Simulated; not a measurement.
# In3Sb: symmetry broken, then relaxed

Aim: for In3Sb, relax the cell and break the symmetry and see whether a relaxation comes back.

Computed with an electronic-structure code (DFT LDA, scalar-relativistic, plane waves, PAW, unless a step's input says otherwise).

1 further run of the same task is left out (it didn't finish). Runs told in other sessions of the task aren't counted.

**1. The starting structure**

The structure is cubic, space group Pm-3m (No. 221). Conventional cell: a = 4.837 Å, b = 4.837 Å, c = 4.837 Å, α = 90.00°, β = 90.00°, γ = 90.00°. In (site symmetry 4/mmm) has 8 In at 3.42 Å and 4 Sb at 3.42 Å in its first shell of neighbours. Around Sb (site symmetry m-3m) lie 12 In at 3.42 Å.

Structure file:

```cif
data_structure
_symmetry_space_group_name_H-M 'P 1'
_symmetry_Int_Tables_number 1
_cell_length_a 4.8370
_cell_length_b 4.8370
_cell_length_c 4.8370
_cell_angle_alpha 90.000
_cell_angle_beta 90.000
_cell_angle_gamma 90.000
_cell_volume 113.17
loop_
_atom_site_label
_atom_site_type_symbol
_atom_site_fract_x
_atom_site_fract_y
_atom_site_fract_z
_atom_site_occupancy
In1 In 0.50000 0.50000 0.00000 1
In2 In 0.50000 0.00000 0.50000 1
In3 In 0.00000 0.50000 0.50000 1
Sb1 Sb 0.00000 0.00000 0.00000 1
```

The structure comes from the Materials Project (structure only).

**2. Probe: one point at the start**

input.yaml reads:

```yaml
crystal:
  lattice:
    - [4.836962, 0.0, 0.0]
    - [0.0, 4.836962, 0.0]
    - [0.0, 0.0, 4.836962]
  atoms:
    - { symbol: In, position: [0.5, 0.5, 0.0] }
    - { symbol: In, position: [0.5, 0.0, 0.5] }
    - { symbol: In, position: [0.0, 0.5, 0.5] }
    - { symbol: Sb, position: [0.0, 0.0, 0.0] }
basis:
  ecutwfc: 420
kpoints:
  mp_grid: { grid: [4, 4, 4] }
hamiltonian:
  xc: lda
scf:
  occupations: { method: gaussian, width: 0.1 }
output:
  forces: true
  stress: true
  eigenvalues: true
```

On the command line:

```console
$ dft run input.yaml --threads 2 --pin off --max-ram 5120MiB --backend cpu --events-out ev --progress --plain --runs-dir out
```

Output, shortened:

```text
Warning: RAYON_NUM_THREADS=2 ignored (pool sized by the plan → 2); use --threads N
[...]
Pseudopotentials: kind: paw
Pseudopotential: In, paw, valence charge 13, recommended cutoff 420 eV (normal), In.paw
Pseudopotential: Sb, paw, valence charge 15, recommended cutoff 420 eV (normal), Sb.paw
Functional definition: SPW92
[...]
Crystal: 4 atoms, lattice volume = 113.167 Å³
Basis set: ecut = 420 eV, 2205 PW (Γ)
Bands: 33, of which v1, the nominal top of the filled ones, is band 27 counted from 1 (26 counted from 0)
Symmetry: 48 space group operations
Space group: Pm-3m (ITA 221), of the structure as read, at distance tolerance 4.8e-5 Å
k-points: 10 of 64
[...]
SCF iter   1: F=—  HF=-22706.976824 eV  |F-HF|=—  |Δ(HF+E_count)|=         —  Δρ=6.61e-3  dr2=2.63e-2  ethr=1.77e-3  ⟨swp⟩=7.2  Hψ=1439  notcnv=0
[...]
SCF iter   7: F=-22706.961765 eV  HF=-22706.961765 eV  |F-HF|=2.70e-8  |Δ(HF+E_count)|=   1.40e-7  Δρ=5.27e-6  dr2=3.31e-8  ethr=1.85e-10  ⟨swp⟩=8.5  Hψ=1455  notcnv=0
[...]
SCF converged after 7 iterations
Free energy (F): -22706.961765 eV
[...]
E sigma→0 (E₀):  -22706.951370 eV
Entropy (-TS):   -0.020791 eV (-5.198 meV/atom)
Fermi energy:    9.353691 eV
[...]
--- Forces (eV/Å), atoms counted from 1 ---
  atom   1  In     0.00000000    -0.00000000     0.00000000
  atom   2  In    -0.00000000    -0.00000000     0.00000000
  atom   3  In     0.00000000     0.00000000    -0.00000000
  atom   4  Sb    -0.00000000     0.00000000    -0.00000000
[...]
--- Stress (GPa, compression-positive) ---
       -4.254191      -0.000000       0.000000
       -0.000000      -4.254191      -0.000000
        0.000000      -0.000000      -4.254191
  P = ⅓ Tr σ = -4.2542 GPa (-42.542 kbar)
--- Band table (eV; the first three rows and the last of 10) ---
[...]
```

Wall time 1.2 s (2 threads of Arm Neoverse V2, shared host); peak memory 0.37 GiB.

From the probe: pressure -4.3 GPa, largest force 0.00 eV/Å, gap on this mesh none (metal). The gap decides the next run's mesh: 10×10×10 points.

**3. Relaxing cell and atoms**

input.yaml: that of step 2 with these lines changed.

```diff
@@ -13,3 +13,3 @@
 kpoints:
-  mp_grid: { grid: [4, 4, 4] }
+  mp_grid: { grid: [10, 10, 10] }
 hamiltonian:
@@ -22 +22,10 @@
   eigenvalues: true
+  write_density: true
+  write_potential: true
+  elf: true
+  volumetric_format: npy
+relax:
+  adjacent_minimum: "off"
+  f_tol: 0.005
+  max_steps: 80
+  cell: { stress_tol: 0.05 }
```

On the command line:

```console
$ dft run input.yaml --threads 2 --pin off --max-ram 5120MiB --backend cpu --events-out ev --progress --plain --runs-dir out
```

Output:

```text
Warning: RAYON_NUM_THREADS=2 ignored (pool sized by the plan → 2); use --threads N
Engine: dft, aarch64-unknown-linux-gnu
Pseudopotentials: kind: paw
Pseudopotential: In, paw, valence charge 13, recommended cutoff 420 eV (normal), In.paw
Pseudopotential: Sb, paw, valence charge 15, recommended cutoff 420 eV (normal), Sb.paw
Functional definition: SPW92
  exchange = slater_x
  correlation = pw_c
Crystal: 4 atoms, lattice volume = 113.167 Å³
Basis set: ecut = 420 eV, 2205 PW (Γ)
Bands: 33, of which v1, the nominal top of the filled ones, is band 27 counted from 1 (26 counted from 0)
Symmetry: 48 space group operations
Space group: Pm-3m (ITA 221), of the structure as read, at distance tolerance 4.8e-5 Å
k-points: 56 of 1000
Non-local potential: In, projectors of the file, l = 0: 2, l = 1: 2, l = 2: 2, l = 3: 2
Non-local potential: Sb, projectors of the file, l = 0: 2, l = 1: 2, l = 2: 2, l = 3: 2
PAW form: soft (Blöchl's): semilocal exchange-correlation on the pseudo side does not see the compensation charge
PAW frozen core: In, regenerated for the run's functional, and the local potential with it (the file was generated under x = pbe(κ = 0.804, μ = 0.2195149727645171), c = pbe(β = 0.06672455060314922))
PAW frozen core: Sb, regenerated for the run's functional, and the local potential with it (the file was generated under x = pbe(κ = 0.804, μ = 0.2195149727645171), c = pbe(β = 0.06672455060314922))
PAW one-centre angular grid: In, 590 points (default); XC on 64 Gauss nodes
PAW one-centre angular grid: Sb, 590 points (default); XC on 64 Gauss nodes
Initial density: superposition of atomic densities (neutral atoms: chi_scale 0, normalization atom), corrected by the library's trained network
Initial wavefunctions: pseudopotential atomic-orbital guess
Functional: x = slater, c = lda
SCF iter   1: F=—  HF=-22707.037458 eV  |F-HF|=—  |Δ(HF+E_count)|=         —  Δρ=6.72e-3  dr2=2.73e-2  ethr=1.77e-3  ⟨swp⟩=7.1  Hψ=7926  notcnv=0  defer=4
preconditioner: auto → Kerker (q_TF=auto, 2.412 Å⁻¹)  [metal: Δε(μ)=0.033 eV  Ē_g=13.689 eV  σ=0.100 eV  W_gap=0.18  n_scr=26 (ndim 8)  ℏωp=23.2 eV  f_vac=0.000  D(μ)=2.47/eV (n_scr^D=18)]
SCF iter   2: F=—  HF=-22707.024004 eV  |F-HF|=—  |Δ(HF+E_count)|=   1.35e-2  Δρ=3.30e-3  dr2=6.85e-3  ethr=5.06e-5  ⟨swp⟩=2.1  Hψ=3431  notcnv=0  defer=7
SCF iter   3: F=—  HF=-22707.021787 eV  |F-HF|=—  |Δ(HF+E_count)|=   2.22e-3  Δρ=4.38e-4  dr2=3.30e-4  ethr=1.27e-5  ⟨swp⟩=2.0  Hψ=2898  notcnv=0  defer=7
SCF iter   4: F=—  HF=-22707.021710 eV  |F-HF|=—  |Δ(HF+E_count)|=   7.71e-5  Δρ=2.67e-4  dr2=9.20e-5  ethr=6.11e-7  ⟨swp⟩=2.0  Hψ=3295  notcnv=0  defer=7
SCF iter   5: F=—  HF=-22707.021680 eV  |F-HF|=—  |Δ(HF+E_count)|=   2.98e-5  Δρ=6.28e-5  dr2=8.39e-6  ethr=1.70e-7  ⟨swp⟩=2.0  Hψ=3224  notcnv=0  defer=7
SCF iter   6: F=—  HF=-22707.021678 eV  |F-HF|=—  |Δ(HF+E_count)|=   1.96e-6  Δρ=3.40e-5  dr2=1.10e-6  ethr=1.55e-8  ⟨swp⟩=2.0  Hψ=3290  notcnv=0  defer=7
SCF iter   7: F=-22707.021677 eV  HF=-22707.021678 eV  |F-HF|=9.68e-8  |Δ(HF+E_count)|=   4.36e-7  Δρ=1.03e-5  dr2=9.74e-8  ethr=1.85e-10  ⟨swp⟩=11.2  Hψ=14354  notcnv=0
SCF 1 converged in 7 iterations: F = -22707.021677 eV  dr2 = 9.74e-8
relax step   1: F+E_penalty+E_count = -22707.02167746 eV  Δ(F+E_penalty+E_count) = +0.000e0 eV  max|allowed force component| = 5.114e-29 eV/Å  Δτ_max = 0.0000 Å  P = -3.983 GPa  Ω = 113.167 Å³  (7 SCF iters, dr2 threshold 1.00e-7 eV, accepted)
Crystal: 4 atoms, lattice volume = 101.837 Å³
Basis set: ecut = 420 eV, 1935 PW (Γ)
Initial density: handed on by an earlier stage of this run
Initial wavefunctions: those handed on with the density
iter 1 solved again at ethr=3.00e-5 eV; its pass at ethr=3.10e-3 eV (dr2=1.62e-2 eV) is discarded
SCF iter   1: F=—  HF=-22707.181984 eV  |F-HF|=—  |Δ(HF+E_count)|=         —  Δρ=2.65e-3  dr2=1.69e-2  ethr=3.00e-5  ⟨swp⟩=1.7  Hψ=10831  notcnv=0
preconditioner: auto → Kerker (q_TF=auto, 2.455 Å⁻¹)  [metal: Δε(μ)=0.010 eV  Ē_g=14.064 eV  σ=0.100 eV  W_gap=0.06  n_scr=26 (ndim 8)  ℏωp=24.4 eV  f_vac=0.000  D(μ)=2.65/eV (n_scr^D=18)]
SCF iter   2: F=—  HF=-22707.178629 eV  |F-HF|=—  |Δ(HF+E_count)|=   3.36e-3  Δρ=1.59e-3  dr2=6.20e-3  ethr=3.00e-5  ⟨swp⟩=1.0  Hψ=1849  notcnv=0
SCF iter   3: F=—  HF=-22707.176998 eV  |F-HF|=—  |Δ(HF+E_count)|=   1.63e-3  Δρ=2.98e-4  dr2=2.08e-4  ethr=1.15e-5  ⟨swp⟩=2.2  Hψ=2285  notcnv=0
SCF iter   4: F=—  HF=-22707.176957 eV  |F-HF|=—  |Δ(HF+E_count)|=   4.16e-5  Δρ=1.14e-4  dr2=2.79e-5  ethr=3.86e-7  ⟨swp⟩=2.3  Hψ=2567  notcnv=0
SCF iter   5: F=—  HF=-22707.176948 eV  |F-HF|=—  |Δ(HF+E_count)|=   8.04e-6  Δρ=2.36e-5  dr2=9.76e-7  ethr=5.16e-8  ⟨swp⟩=2.0  Hψ=2256  notcnv=0
SCF iter   6: F=-22707.176948 eV  HF=-22707.176948 eV  |F-HF|=4.41e-8  |Δ(HF+E_count)|=   2.06e-7  Δρ=7.96e-6  dr2=6.96e-8  ethr=7.41e-10  ⟨swp⟩=11.1  Hψ=14146  notcnv=0
SCF 2 converged in 6 iterations: F = -22707.176948 eV  dr2 = 6.96e-8
relax step   2: F+E_penalty+E_count = -22707.17694824 eV  Δ(F+E_penalty+E_count) = -1.553e-1 eV  max|allowed force component| = 7.757e-29 eV/Å  Δτ_max = 0.0000 Å  P = +0.095 GPa  Ω = 101.837 Å³  energy of the carried Pulay correction = +1.860e-3 eV  (6 SCF iters, dr2 threshold 4.00e-7 eV, accepted)
Crystal: 4 atoms, lattice volume = 102.075 Å³
iter 1 solved again at ethr=2.63e-8 eV; its pass at ethr=3.10e-3 eV (dr2=1.42e-5 eV) is discarded
SCF iter   1: F=—  HF=-22707.176965 eV  |F-HF|=—  |Δ(HF+E_count)|=         —  Δρ=6.74e-5  dr2=9.84e-6  ethr=2.63e-8  ⟨swp⟩=3.0  Hψ=9321  notcnv=0
preconditioner: auto → Kerker (q_TF=auto, 2.454 Å⁻¹)  [metal: Δε(μ)=0.015 eV  Ē_g=14.085 eV  σ=0.100 eV  W_gap=0.08  n_scr=26 (ndim 8)  ℏωp=24.4 eV  f_vac=0.000  D(μ)=2.58/eV (n_scr^D=18)]
SCF iter   2: F=—  HF=-22707.176963 eV  |F-HF|=—  |Δ(HF+E_count)|=   1.97e-6  Δρ=4.05e-5  dr2=3.38e-6  ethr=1.82e-8  ⟨swp⟩=1.1  Hψ=1851  notcnv=0
SCF iter   3: F=—  HF=-22707.176962 eV  |F-HF|=—  |Δ(HF+E_count)|=   9.23e-7  Δρ=8.99e-6  dr2=1.68e-7  ethr=6.26e-9  ⟨swp⟩=2.1  Hψ=2090  notcnv=0
SCF iter   4: F=-22707.176962 eV  HF=-22707.176962 eV  |F-HF|=6.89e-9  |Δ(HF+E_count)|=   4.72e-8  Δρ=2.83e-6  dr2=1.51e-8  ethr=4.19e-11  ⟨swp⟩=9.6  Hψ=12548  notcnv=0
SCF 3 converged in 4 iterations: F = -22707.176962 eV  dr2 = 1.51e-8
relax step   3: F+E_penalty+E_count = -22707.17696164 eV  Δ(F+E_penalty+E_count) = -1.341e-5 eV  max|allowed force component| = 1.755e-29 eV/Å  Δτ_max = 0.0000 Å  P = -0.021 GPa  Ω = 102.075 Å³  energy of the carried Pulay correction = +1.819e-3 eV  (4 SCF iters, dr2 threshold 2.26e-8 eV, accepted)
Initial wavefunctions: pseudopotential atomic-orbital guess (no wavefunctions were taken with the density)
iter 1 solved again at ethr=4.01e-7 eV; its pass at ethr=3.10e-3 eV (dr2=2.17e-4 eV) is discarded
SCF iter   1: F=—  HF=-22707.175179 eV  |F-HF|=—  |Δ(HF+E_count)|=         —  Δρ=1.22e-4  dr2=2.49e-6  ethr=4.01e-7  ⟨swp⟩=3.0  Hψ=12770  notcnv=0
preconditioner: auto → Kerker (q_TF=auto, 2.454 Å⁻¹)  [metal: Δε(μ)=0.014 eV  Ē_g=14.085 eV  σ=0.100 eV  W_gap=0.08  n_scr=26 (ndim 8)  ℏωp=24.4 eV  f_vac=0.000  D(μ)=2.58/eV (n_scr^D=18)]
SCF iter   2: F=—  HF=-22707.175181 eV  |F-HF|=—  |Δ(HF+E_count)|=   2.03e-6  Δρ=6.15e-5  dr2=6.26e-7  ethr=4.61e-9  ⟨swp⟩=2.0  Hψ=2829  notcnv=0
SCF iter   3: F=—  HF=-22707.175181 eV  |F-HF|=—  |Δ(HF+E_count)|=   6.74e-9  Δρ=1.10e-5  dr2=4.90e-8  ethr=1.16e-9  ⟨swp⟩=2.0  Hψ=3173  notcnv=0
SCF iter   4: F=—  HF=-22707.175181 eV  |F-HF|=—  |Δ(HF+E_count)|=   1.27e-8  Δρ=9.55e-7  dr2=9.49e-10  ethr=9.08e-11  ⟨swp⟩=2.4  Hψ=3046  notcnv=0
SCF iter   5: F=—  HF=-22707.175181 eV  |F-HF|=—  |Δ(HF+E_count)|=  8.73e-11  Δρ=3.20e-7  dr2=1.41e-10  ethr=1.76e-12  ⟨swp⟩=2.2  Hψ=3192  notcnv=0
SCF iter   6: F=-22707.175181 eV  HF=-22707.175181 eV  |F-HF|=1.46e-11  |Δ(HF+E_count)|=  5.09e-11  Δρ=9.70e-8  dr2=1.60e-11  ethr=1.00e-12  ⟨swp⟩=6.5  Hψ=8825  notcnv=0
SCF 4 converged in 6 iterations: F = -22707.175181 eV  dr2 = 1.60e-11
relax step   4: F+E_penalty+E_count = -22707.17518137 eV  Δ(F+E_penalty+E_count) = +1.780e-3 eV  max|allowed force component| = 4.536e-30 eV/Å  Δτ_max = 0.0000 Å  P = -0.026 GPa  Ω = 102.075 Å³  stress off target by 2.58e-2 GPa  SCF on the basis re-selected at this cell (its energy is not comparable with the rows above)  (6 SCF iters)
basis re-selected at this cell: Δ(F+E_penalty+E_count) = +1.780e-3 eV, ΔP = -0.005 GPa vs the last step (what re-selecting the basis moved, of the pressure what is left beyond the Pulay correction that the steps carried, after the strain that the cell walked since its last selection, with what the two solves' SCF thresholds leave and, on support functions, any second-order correction that the steps lacked; it is no measure of the basis error at this ecutwfc). The dense FFT grid was sized anew with the basis: this SCF ran on 32×32×32 points, the steps before it on 36×36×36, so part of this shift can come from that change (see relax.cell in the input reference). This SCF's stress stands 2.58e-2 GPa from its target on what of the cell is left free (relax.cell.stress_tol is 5.00e-2 GPa) and its largest allowed force component is 4.54e-30 eV/Å (relax.f_tol is 5.00e-3 eV/Å): within both
SCF converged after 6 iterations
Free energy (F): -22707.175181 eV
Harris-Foulkes:  -22707.175181 eV  (|F-HF|=1.46e-11)
Internal energy: -22707.162295 eV  (E = F + TS)
E sigma→0 (E₀):  -22707.168738 eV
Entropy (-TS):   -0.012887 eV (-3.222 meV/atom)
Fermi energy:    10.616453 eV
--- Per-component energies (eV) ---
  E_band       = -205.556200
  E_kinetic    = 935.889416
  E_local      = -4605.779393  (includes V_loc(G=0)·N_el)
  E_nonlocal   = 1473.698010
  E_hartree    = 1892.243763
  E_xc         = -781.981250
  E_vxc        = -404.430376  (∫ρ·V_xc dr)
  E_paw        = -16463.074070  (= ΣΔE_a)
  E_vpaw       = -1389.421487  (= ΣTr[D̂ρ^β])
  E_aug_tail   = 0.000073  (compensation charges beyond the density's cutoff)
  E_ewald      = -5159.571277
  E_core_change = 1.412433  (= ΣΔE_core)
  E_smearing   = -0.012887  (= −TS)
  E_closure    = 0.000000  (closes the sum)
  Σ components = -22707.175181   (vs F -22707.175181, Δ=0.00e0)
--- Forces (eV/Å), atoms counted from 1 ---
  atom   1  In    -0.00000000    -0.00000000    -0.00000000
  atom   2  In     0.00000000    -0.00000000    -0.00000000
  atom   3  In     0.00000000    -0.00000000    -0.00000000
  atom   4  Sb    -0.00000000     0.00000000     0.00000000
  max |Σ_I F_I| component: 7.63e-30 eV/Å
--- Stress (GPa, compression-positive) ---
       -0.025773      -0.000000      -0.000000
       -0.000000      -0.025773      -0.000000
       -0.000000      -0.000000      -0.025773
  P = ⅓ Tr σ = -0.0258 GPa (-0.258 kbar)
--- Band table (eV; the first three rows and the last of 56) ---
  k-point 0: bands = ["-18.1408", "-18.1408", "-18.1408", "-18.1405", "-18.1405", "-4.0258", "-4.0119", "-4.0119", "-4.0119", "-3.8532", "-3.8532", "-3.6951", "-3.6951", "-3.6951", "-3.6071", "-3.6071", "-3.5136", "-3.4676", "-3.4676", "-3.4676", "-0.4292", "5.3152", "7.4819", "7.4819", "7.4819", "8.3490", "8.3490", "13.0597", "13.0597", "13.0597", "14.6284", "14.6284", "14.6284"]
  k-point 1: bands = ["-18.1408", "-18.1408", "-18.1408", "-18.1405", "-18.1403", "-4.0156", "-4.0097", "-4.0009", "-4.0009", "-3.8517", "-3.8453", "-3.6974", "-3.6967", "-3.6967", "-3.6144", "-3.6069", "-3.5200", "-3.4820", "-3.4820", "-3.4676", "-0.3689", "5.0468", "7.0068", "7.5649", "7.5649", "8.3940", "9.2291", "12.7994", "12.8962", "12.8962", "14.1572", "14.4475", "14.4475"]
  k-point 2: bands = ["-18.1409", "-18.1409", "-18.1408", "-18.1404", "-18.1399", "-4.0038", "-3.9869", "-3.9686", "-3.9686", "-3.8476", "-3.8227", "-3.7034", "-3.7010", "-3.7010", "-3.6360", "-3.6067", "-3.5384", "-3.5228", "-3.5228", "-3.4675", "-0.1924", "4.3380", "6.7359", "7.8084", "7.8084", "8.5234", "10.5483", "12.3160", "12.3160", "12.3324", "13.2908", "14.3977", "14.3977"]
  k-point 55: bands = ["-18.1416", "-18.1416", "-18.1416", "-18.1378", "-18.1378", "-3.9974", "-3.9023", "-3.9023", "-3.9023", "-3.8521", "-3.8521", "-3.8521", "-3.6607", "-3.6607", "-3.6607", "-3.6487", "-3.6487", "-3.5066", "-3.5066", "-3.5066", "1.9961", "6.0952", "6.0952", "6.0952", "6.2567", "6.2567", "6.2567", "7.1774", "16.4052", "16.4052", "16.4052", "19.0149", "19.0149"]
--- Relaxed structure (3 steps of the walk, 3 accepted, 1 SCFs on fresh bases) ---
  F+E_penalty+E_count = -22707.17518137 eV   max|allowed force component| = 4.536e-30 eV/Å   (the final SCF, on the basis selected at the relaxed cell)
  cell:  # Å, volume = 102.0752 Å³
    - [4.673476196023344, 7.061743129419865e-34, -7.7037197775489426e-34]
    - [7.061743129419865e-34, 4.673476196023344, 0.0]
    - [-7.7037197775489426e-34, 0.0, 4.673476196023344]
  atoms:
    - { symbol: In, position: [0.5, 0.5, 2.4885583456028918e-36] }
    - { symbol: In, position: [0.5, 6.843535450412066e-36, 0.5] }
    - { symbol: In, position: [-6.636155588091786e-36, 0.5, 0.5] }
    - { symbol: Sb, position: [1.990846676449262e-35, 4.3549771048197576e-36, -4.147597242683543e-36] }
```

It took 23 s on 2 threads of Arm Neoverse V2, shared host; peak memory 0.48 GiB.

Relaxation path:

```csv
step,E - E(step 1) (eV/cell),largest force component (eV/Å),pressure (GPa),volume (Å³)
1,0.0000,0.0000,-3.98,113.17
2,-0.1553,0.0000,0.10,101.84
3,-0.1553,0.0000,-0.02,102.08
4,-0.1535,0.0000,-0.03,102.08
```

Step 1 is the start. Step 4 repeats the geometry before it on a plane-wave basis chosen anew for that cell, so its energy need not be comparable with the rows above.

|  | before | after | change |
| --- | --- | --- | --- |
| a (Å) | 4.837 | 4.673 | -3.4 % |
| b (Å) | 4.837 | 4.673 | -3.4 % |
| c (Å) | 4.837 | 4.673 | -3.4 % |
| volume (Å³/atom) | 28.29 | 25.52 | -9.8 % |
| shortest distance (Å) | 3.420 | 3.305 | -3.4 % |
| space group (0.01 Å) | Pm-3m | Pm-3m | same |

The run keeps the 48 symmetry operations of the start, so it could not have lowered the symmetry.

Density in a lattice plane of the grid's cell (edges 4.67 and 4.67 Å, at 0.000 of the third edge), which holds In and Sb.

Ten even steps from '0' (0.05 e/Å³) to '9' (23.03 e/Å³):
```
752100000000000000000125
321000000000000000000012
000000000000000000000000
000000000000000000000000
000000000000000000000000
000000000000000000000000
000000000000000000000000
000000000012221000000000
000000000123432100000000
000000000134543100000000
000000000123432100000000
000000000012221000000000
000000000000000000000000
000000000000000000000000
000000000000000000000000
000000000000000000000000
000000000000000000000000
321000000000000000000012
752100000000000000000125
974100000000000000000147
```
Columns run along the first of these edges and rows up along the second, over one cell in 24 and 20 even steps from the bottom left corner. Atoms in the plane (fractional): In at (0.50, 0.50), Sb at (0.00, 1.00).

ELF in the same plane.

Ten even steps from ' ' (0.00) to '@' (0.48):
```
      --##%%@@@@##==::......::==##@@@@%%##--    
....--++##%%@@@@**==::::::::::==**@@@@%%##++--..
==++**##%%@@@@##++==----------==++##@@@@%%##**++
####%%%%@@@@%%**++==============++**%%@@@@%%%%##
@@@@@@@@@@%%**++++++++++++++++++++++**%%@@@@@@@@
@@@@%%%%##**++++++++++++++++++++++++++**##%%%%@@
****++++++++++++++++++======++++++++++++++++++**
--------==++++++**++--......--++**++++++==------
....::::==++++++**--          --**++++++==::::..
......::==++++++++::          ::++++++++==::....
....::::==++++++**--          --**++++++==::::..
--------==++++++**++--......--++**++++++==------
****++++++++++++++++++======++++++++++++++++++**
@@@@%%%%##**++++++++++++++++++++++++++**##%%%%@@
@@@@@@@@@@%%**++++++++++++++++++++++**%%@@@@@@@@
####%%%%@@@@%%**++==============++**%%@@@@%%%%##
==++**##%%@@@@##++==----------==++##@@@@%%##**++
....--++##%%@@@@**==::::::::::==**@@@@%%##++--..
      --##%%@@@@##==::......::==##@@@@%%##--    
      ::**%%@@@@##==::......::==##@@@@%%**::    
```
Columns run along the first of these edges and rows up along the second, over one cell in 24 and 20 even steps from the bottom left corner. Atoms in the plane (fractional): In at (0.50, 0.50), Sb at (0.00, 1.00).

Both are smooth fields of the valence electrons: close to the nuclei they are not physical.

Outside the cores ELF peaks at 0.49 beside Sb, off the lines to its neighbours, 1.3 Å from Sb.

(Part 1 of 2 ends here.)
